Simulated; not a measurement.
# BGeO (doublet): PBE, r2SCAN, PBE0, B3LYP, wB97M-V over vertical spin and charge gaps and displaced geometries, cc-pVDZ, part 2 of 3

Gaussian basis; cc-pVDZ, all electrons in the functionals. Earlier steps stand in the parts before.

### Step 13. r2SCAN, displaced geometry v2

Input file in.yaml:

```yaml
crystal:
  periodic: [false, false, false]
  atoms:
    - {symbol: B, position_ang: [0.084376, 0.005225, -1.468802]}
    - {symbol: O, position_ang: [-0.080498, 0.013599, -0.174709]}
    - {symbol: Ge, position_ang: [-0.003878, -0.018825, 1.643511]}
basis:
  gaussian: {orbitals: cc-pVDZ}
magnetization: {spin_polarized: true, initial_magnetization: 1}
hamiltonian: {xc: {name: r2SCAN}}
```

The run is started by

```bash
$ dft run in.yaml --threads 1 --pin off --events-out ev --progress --plain --max-ram 2393MiB
```

Log, cut to the lines that bear on the results:

```text
Functional definition: r2SCAN
  name "r2SCAN"
  cite "Furness, Kaplan, Ning, Perdew & Sun, J. Phys. Chem. Lett. 11, 8208 (2020) doi:10.1021/acs.jpclett.0c02405"
  cite "Furness, Kaplan, Ning, Perdew & Sun, J. Phys. Chem. Lett. 11, 9248 (2020) doi:10.1021/acs.jpclett.0c03077"
  parent r2scan
[...]
664 factors; their error is unknown
[...]
mean field -59237.21040153 eV, -2176.9273298329 hartree, gradient 5.7e-6 eV, S^2 0.755833; 8 other end points of the search recorded, 0 dependent functions left out
reference -59237.21041156 eV, -2176.9273302015 hartree; 23, 22 occupied and 32, 33 virtual orbitals, 664 factors
Total energy: -59237.21041156 eV, -2176.9273302015 hartree
```

Run time: 37 s. Hardware: 1 thread of Arm Neoverse V2, shared host.

From the report: ⟨S²⟩ of the determinant 0.756 (pure doublet: 0.75).

From charge 0, doublet: -0.1 kcal/mol.

### Step 14. PBE0, charge 0, doublet

Input file in.yaml:

```yaml
crystal:
  periodic: [false, false, false]
  atoms:
    - {symbol: B, position_ang: [0.000000, 0.000000, -1.463800]}
    - {symbol: O, position_ang: [0.000000, 0.000000, -0.181300]}
    - {symbol: Ge, position_ang: [0.000000, 0.000000, 1.645100]}
basis:
  gaussian: {orbitals: cc-pVDZ}
magnetization: {spin_polarized: true, initial_magnetization: 1}
hamiltonian: {xc: {name: PBE0}}
output: {forces: true, orbitals: {seedname: orbitals}}
```

The command is unchanged.

Log:

```text
Functional definition: PBE0
  name "PBE0"
  cite "Adamo & Barone, J. Chem. Phys. 110, 6158 (1999) doi:10.1063/1.478522"
  cite "Perdew, Burke & Ernzerhof, Phys. Rev. Lett. 77, 3865 (1996) doi:10.1103/PhysRevLett.77.3865"
  parent pbe
  parameter a = 0.25
  parameter kappa = 0.804
  parameter beta = 0.06672455060314922
  exchange = (1 - a)*pbe_x(kappa = kappa, mu = beta*pi^2/3) + a*exact_x
  correlation = pbe_c(beta = beta)
589 factors; integrals over basis functions are off by at most 7.6e-4 eV
mean field evaluation 1: about -59224.8322 eV, gradient 3.1e1 eV
mean field evaluation 2: about -59204.7880 eV, gradient 7.5e1 eV
mean field evaluation 4: about -59228.7245 eV, gradient 1.4e0 eV
mean field evaluation 8: about -59228.7588 eV, gradient 1.6e-2 eV
mean field evaluation 16: about -59227.5132 eV, gradient 5.2e0 eV
mean field -59228.75878842 eV, -2176.6167387798 hartree, gradient 3.5e-5 eV, S^2 0.753745; 1 other end points of the search recorded, 0 dependent functions left out
the calculation of the forces begins
reference -59228.75881071 eV, -2176.6167395991 hartree; 23, 22 occupied and 32, 33 virtual orbitals, 589 factors
Total energy: -59228.75881071 eV, -2176.6167395991 hartree
Atom 0 at     0.000000     0.000000    -1.463800 Å, force    -0.000000    -0.000000    -0.754725 eV/Å
Atom 1 at     0.000000     0.000000    -0.181300 Å, force     0.000000     0.000000     0.230146 eV/Å
Atom 2 at     0.000000     0.000000     1.645100 Å, force    -0.000000    -0.000000     0.524579 eV/Å
Dipole moment:    -0.000000     0.000000     0.952475 e Å
```

It took 2.6 s on 1 thread of Arm Neoverse V2, shared host.

From the report: ⟨S²⟩ of the determinant 0.754 (pure doublet: 0.75).

### Step 15. PBE0, charge 0, quartet

in.yaml: that of step 14 with these lines changed.

```diff
@@ -8,4 +8,4 @@
   gaussian: {orbitals: cc-pVDZ}
-magnetization: {spin_polarized: true, initial_magnetization: 1}
+magnetization: {spin_polarized: true, initial_magnetization: 3}
 hamiltonian: {xc: {name: PBE0}}
-output: {forces: true, orbitals: {seedname: orbitals}}
+output: {orbitals: {seedname: orbitals}}
```

Launched as before.

Log, cut to the lines that bear on the results:

```text
Functional definition: PBE0
  name "PBE0"
  cite "Adamo & Barone, J. Chem. Phys. 110, 6158 (1999) doi:10.1063/1.478522"
  cite "Perdew, Burke & Ernzerhof, Phys. Rev. Lett. 77, 3865 (1996) doi:10.1103/PhysRevLett.77.3865"
  parent pbe
[...]
589 factors; integrals over basis functions are off by at most 7.6e-4 eV
[...]
mean field -59226.93728661 eV, -2176.5497998230 hartree, gradient 2.7e-5 eV, S^2 3.781003; 1 other end points of the search recorded, 0 dependent functions left out
reference -59226.93731258 eV, -2176.5498007772 hartree; 24, 21 occupied and 31, 34 virtual orbitals, 589 factors
Total energy: -59226.93731258 eV, -2176.5498007772 hartree
```

It took 2.3 s on 1 thread of Arm Neoverse V2, shared host.

From the report: ⟨S²⟩ of the determinant 3.781 (pure quartet: 3.75).

From charge 0, doublet: +42.0 kcal/mol.

### Step 16. PBE0, charge 1, singlet

in.yaml: that of step 15 with these lines changed.

```diff
@@ -8,4 +8,4 @@
   gaussian: {orbitals: cc-pVDZ}
-magnetization: {spin_polarized: true, initial_magnetization: 3}
+total_charge: 1
 hamiltonian: {xc: {name: PBE0}}
-output: {orbitals: {seedname: orbitals}}
+output: {forces: true, orbitals: {seedname: orbitals}}
```

Launched as before.

Log, cut to the lines that bear on the results:

```text
Functional definition: PBE0
  name "PBE0"
  cite "Adamo & Barone, J. Chem. Phys. 110, 6158 (1999) doi:10.1063/1.478522"
  cite "Perdew, Burke & Ernzerhof, Phys. Rev. Lett. 77, 3865 (1996) doi:10.1103/PhysRevLett.77.3865"
  parent pbe
[...]
589 factors; integrals over basis functions are off by at most 7.6e-4 eV
[...]
reference -59220.74052183 eV, -2176.3220729176 hartree; 22, 22 occupied and 33, 33 virtual orbitals, 589 factors
Total energy: -59220.74052183 eV, -2176.3220729176 hartree
Atom 0 at     0.000000     0.000000    -1.463800 Å, force    -0.000000    -0.000000    -3.443391 eV/Å
Atom 1 at     0.000000     0.000000    -0.181300 Å, force     0.000000     0.000000     5.055938 eV/Å
Atom 2 at     0.000000     0.000000     1.645100 Å, force    -0.000000    -0.000000    -1.612548 eV/Å
Dipole moment:     0.000000    -0.000000     1.033805 e Å
```

Run time: 4.2 s. Hardware: 1 thread of Arm Neoverse V2, shared host.

From charge 0, doublet: +184.9 kcal/mol.

### Step 17. PBE0, charge 1, triplet

in.yaml: that of step 16 with these lines changed.

```diff
@@ -9,3 +9,4 @@
 total_charge: 1
+magnetization: {spin_polarized: true, initial_magnetization: 2}
 hamiltonian: {xc: {name: PBE0}}
-output: {forces: true, orbitals: {seedname: orbitals}}
+output: {orbitals: {seedname: orbitals}}
```

Launched as before.

Log, cut to the lines that bear on the results:

```text
Functional definition: PBE0
  name "PBE0"
  cite "Adamo & Barone, J. Chem. Phys. 110, 6158 (1999) doi:10.1063/1.478522"
  cite "Perdew, Burke & Ernzerhof, Phys. Rev. Lett. 77, 3865 (1996) doi:10.1103/PhysRevLett.77.3865"
  parent pbe
[...]
589 factors; integrals over basis functions are off by at most 7.6e-4 eV
[...]
mean field -59220.24818488 eV, -2176.3039798686 hartree, gradient 7.1e-5 eV, S^2 2.016584; 0 other end points of the search recorded, 0 dependent functions left out
reference -59220.24821021 eV, -2176.3039807994 hartree; 23, 21 occupied and 32, 34 virtual orbitals, 589 factors
Total energy: -59220.24821021 eV, -2176.3039807994 hartree
```

It took 1.9 s on 1 thread of Arm Neoverse V2, shared host.

From the report: ⟨S²⟩ of the determinant 2.017 (pure triplet: 2.00).

From charge 0, doublet: +196.3 kcal/mol.

### Step 18. PBE0, displaced geometry v1

Input file in.yaml:

```yaml
crystal:
  periodic: [false, false, false]
  atoms:
    - {symbol: B, position_ang: [-0.015433, -0.009008, -1.442160]}
    - {symbol: O, position_ang: [-0.016266, -0.025151, -0.170813]}
    - {symbol: Ge, position_ang: [0.031698, 0.034159, 1.612973]}
basis:
  gaussian: {orbitals: cc-pVDZ}
magnetization: {spin_polarized: true, initial_magnetization: 1}
hamiltonian: {xc: {name: PBE0}}
output: {orbitals: {seedname: orbitals}}
```

Same command.

Log, cut to the lines that bear on the results:

```text
Functional definition: PBE0
  name "PBE0"
  cite "Adamo & Barone, J. Chem. Phys. 110, 6158 (1999) doi:10.1063/1.478522"
  cite "Perdew, Burke & Ernzerhof, Phys. Rev. Lett. 77, 3865 (1996) doi:10.1103/PhysRevLett.77.3865"
  parent pbe
[...]
589 factors; integrals over basis functions are off by at most 7.7e-4 eV
[...]
mean field -59228.70553209 eV, -2176.6147816459 hartree, gradient 3.3e-6 eV, S^2 0.753763; 4 other end points of the search recorded, 0 dependent functions left out
reference -59228.70555425 eV, -2176.6147824602 hartree; 23, 22 occupied and 32, 33 virtual orbitals, 589 factors
Total energy: -59228.70555425 eV, -2176.6147824602 hartree
```

It took 27 s on 1 thread of Arm Neoverse V2, shared host.

From the report: ⟨S²⟩ of the determinant 0.754 (pure doublet: 0.75).

From charge 0, doublet: +1.2 kcal/mol.

### Step 19. PBE0, displaced geometry v2

Input file in.yaml:

```yaml
crystal:
  periodic: [false, false, false]
  atoms:
    - {symbol: B, position_ang: [0.084376, 0.005225, -1.468802]}
    - {symbol: O, position_ang: [-0.080498, 0.013599, -0.174709]}
    - {symbol: Ge, position_ang: [-0.003878, -0.018825, 1.643511]}
basis:
  gaussian: {orbitals: cc-pVDZ}
magnetization: {spin_polarized: true, initial_magnetization: 1}
hamiltonian: {xc: {name: PBE0}}
output: {orbitals: {seedname: orbitals}}
```

Launched as before.

Log, cut to the lines that bear on the results:

```text
Functional definition: PBE0
  name "PBE0"
  cite "Adamo & Barone, J. Chem. Phys. 110, 6158 (1999) doi:10.1063/1.478522"
  cite "Perdew, Burke & Ernzerhof, Phys. Rev. Lett. 77, 3865 (1996) doi:10.1103/PhysRevLett.77.3865"
  parent pbe
[...]
589 factors; integrals over basis functions are off by at most 7.4e-4 eV
[...]
mean field -59228.75797903 eV, -2176.6167090353 hartree, gradient 4.6e-6 eV, S^2 0.753748; 3 other end points of the search recorded, 0 dependent functions left out
reference -59228.75800109 eV, -2176.6167098460 hartree; 23, 22 occupied and 32, 33 virtual orbitals, 589 factors
Total energy: -59228.75800109 eV, -2176.6167098460 hartree
```

Run time: 8.5 s. Hardware: 1 thread of Arm Neoverse V2, shared host.

From the report: ⟨S²⟩ of the determinant 0.754 (pure doublet: 0.75).

From charge 0, doublet: 0.0 kcal/mol.

### Step 20. B3LYP, charge 0, doublet

Input file in.yaml:

```yaml
crystal:
  periodic: [false, false, false]
  atoms:
    - {symbol: B, position_ang: [0.000000, 0.000000, -1.463800]}
    - {symbol: O, position_ang: [0.000000, 0.000000, -0.181300]}
    - {symbol: Ge, position_ang: [0.000000, 0.000000, 1.645100]}
basis:
  gaussian: {orbitals: cc-pVDZ}
magnetization: {spin_polarized: true, initial_magnetization: 1}
hamiltonian: {xc: {name: B3LYP}}
```

Same command.

Log, cut to the lines that bear on the results:

```text
Functional definition: B3LYP
  name "B3LYP"
  cite "Stephens, Devlin, Chabalowski & Frisch, J. Phys. Chem. 98, 11623 (1994) doi:10.1021/j100096a001"
  cite "Becke, Phys. Rev. A 38, 3098 (1988) doi:10.1103/PhysRevA.38.3098"
  cite "Lee, Yang & Parr, Phys. Rev. B 37, 785 (1988) doi:10.1103/PhysRevB.37.785"
  cite "Vosko, Wilk & Nusair, Can. J. Phys. 58, 1200 (1980) doi:10.1139/p80-159"
[...]
589 factors; integrals over basis functions are off by at most 7.6e-4 eV
[...]
mean field -59240.54549920 eV, -2177.0498924117 hartree, gradient 1.4e-5 eV, S^2 0.752394; 3 other end points of the search recorded, 0 dependent functions left out
reference -59240.54569712 eV, -2177.0498996849 hartree; 23, 22 occupied and 32, 33 virtual orbitals, 589 factors
Total energy: -59240.54569712 eV, -2177.0498996849 hartree
```

Run time: 3.5 s. Hardware: 1 thread of Arm Neoverse V2, shared host.

From the report: ⟨S²⟩ of the determinant 0.752 (pure doublet: 0.75).

### Step 21. B3LYP, charge 0, quartet

in.yaml: that of step 20 with these lines changed.

```diff
@@ -8,3 +8,3 @@
   gaussian: {orbitals: cc-pVDZ}
-magnetization: {spin_polarized: true, initial_magnetization: 1}
+magnetization: {spin_polarized: true, initial_magnetization: 3}
 hamiltonian: {xc: {name: B3LYP}}
```

The command is unchanged.

Log, cut to the lines that bear on the results:

```text
Functional definition: B3LYP
  name "B3LYP"
  cite "Stephens, Devlin, Chabalowski & Frisch, J. Phys. Chem. 98, 11623 (1994) doi:10.1021/j100096a001"
  cite "Becke, Phys. Rev. A 38, 3098 (1988) doi:10.1103/PhysRevA.38.3098"
  cite "Lee, Yang & Parr, Phys. Rev. B 37, 785 (1988) doi:10.1103/PhysRevB.37.785"
  cite "Vosko, Wilk & Nusair, Can. J. Phys. 58, 1200 (1980) doi:10.1139/p80-159"
[...]
589 factors; integrals over basis functions are off by at most 7.6e-4 eV
[...]
mean field -59238.53343678 eV, -2176.9759504815 hartree, gradient 1.9e-5 eV, S^2 3.769787; 1 other end points of the search recorded, 0 dependent functions left out
reference -59238.53364138 eV, -2176.9759580006 hartree; 24, 21 occupied and 31, 34 virtual orbitals, 589 factors
Total energy: -59238.53364138 eV, -2176.9759580006 hartree
```

Run time: 2.3 s. Hardware: 1 thread of Arm Neoverse V2, shared host.

From the report: ⟨S²⟩ of the determinant 3.770 (pure quartet: 3.75).

From charge 0, doublet: +46.4 kcal/mol.

### Step 22. B3LYP, charge 1, singlet

in.yaml: that of step 21 with these lines changed.

```diff
@@ -8,3 +8,3 @@
   gaussian: {orbitals: cc-pVDZ}
-magnetization: {spin_polarized: true, initial_magnetization: 3}
+total_charge: 1
 hamiltonian: {xc: {name: B3LYP}}
```

The command is unchanged.

Log, cut to the lines that bear on the results:

```text
Functional definition: B3LYP
  name "B3LYP"
  cite "Stephens, Devlin, Chabalowski & Frisch, J. Phys. Chem. 98, 11623 (1994) doi:10.1021/j100096a001"
  cite "Becke, Phys. Rev. A 38, 3098 (1988) doi:10.1103/PhysRevA.38.3098"
  cite "Lee, Yang & Parr, Phys. Rev. B 37, 785 (1988) doi:10.1103/PhysRevB.37.785"
  cite "Vosko, Wilk & Nusair, Can. J. Phys. 58, 1200 (1980) doi:10.1139/p80-159"
[...]
589 factors; integrals over basis functions are off by at most 7.6e-4 eV
[...]
mean field -59232.58011557 eV, -2176.7571699623 hartree, gradient 2.4e-5 eV, S^2 0.000000; 9 other end points of the search recorded, 0 dependent functions left out
reference -59232.58032119 eV, -2176.7571775188 hartree; 22, 22 occupied and 33, 33 virtual orbitals, 589 factors
Total energy: -59232.58032119 eV, -2176.7571775188 hartree
```

Wall time 4.8 s (1 thread of Arm Neoverse V2, shared host).

From charge 0, doublet: +183.7 kcal/mol.

### Step 23. B3LYP, charge 1, triplet

in.yaml: that of step 22 with these lines changed.

```diff
@@ -9,2 +9,3 @@
 total_charge: 1
+magnetization: {spin_polarized: true, initial_magnetization: 2}
 hamiltonian: {xc: {name: B3LYP}}
```

The command is unchanged.

Log, cut to the lines that bear on the results:

```text
Functional definition: B3LYP
  name "B3LYP"
  cite "Stephens, Devlin, Chabalowski & Frisch, J. Phys. Chem. 98, 11623 (1994) doi:10.1021/j100096a001"
  cite "Becke, Phys. Rev. A 38, 3098 (1988) doi:10.1103/PhysRevA.38.3098"
  cite "Lee, Yang & Parr, Phys. Rev. B 37, 785 (1988) doi:10.1103/PhysRevB.37.785"
  cite "Vosko, Wilk & Nusair, Can. J. Phys. 58, 1200 (1980) doi:10.1139/p80-159"
[...]
589 factors; integrals over basis functions are off by at most 7.6e-4 eV
[...]
mean field -59231.90987230 eV, -2176.7325389764 hartree, gradient 4.2e-5 eV, S^2 2.010988; 2 other end points of the search recorded, 0 dependent functions left out
reference -59231.91007629 eV, -2176.7325464730 hartree; 23, 21 occupied and 32, 34 virtual orbitals, 589 factors
Total energy: -59231.91007629 eV, -2176.7325464730 hartree
```

It took 3.1 s on 1 thread of Arm Neoverse V2, shared host.

From the report: ⟨S²⟩ of the determinant 2.011 (pure triplet: 2.00).

From charge 0, doublet: +199.1 kcal/mol.

[end of part 2 of 3]
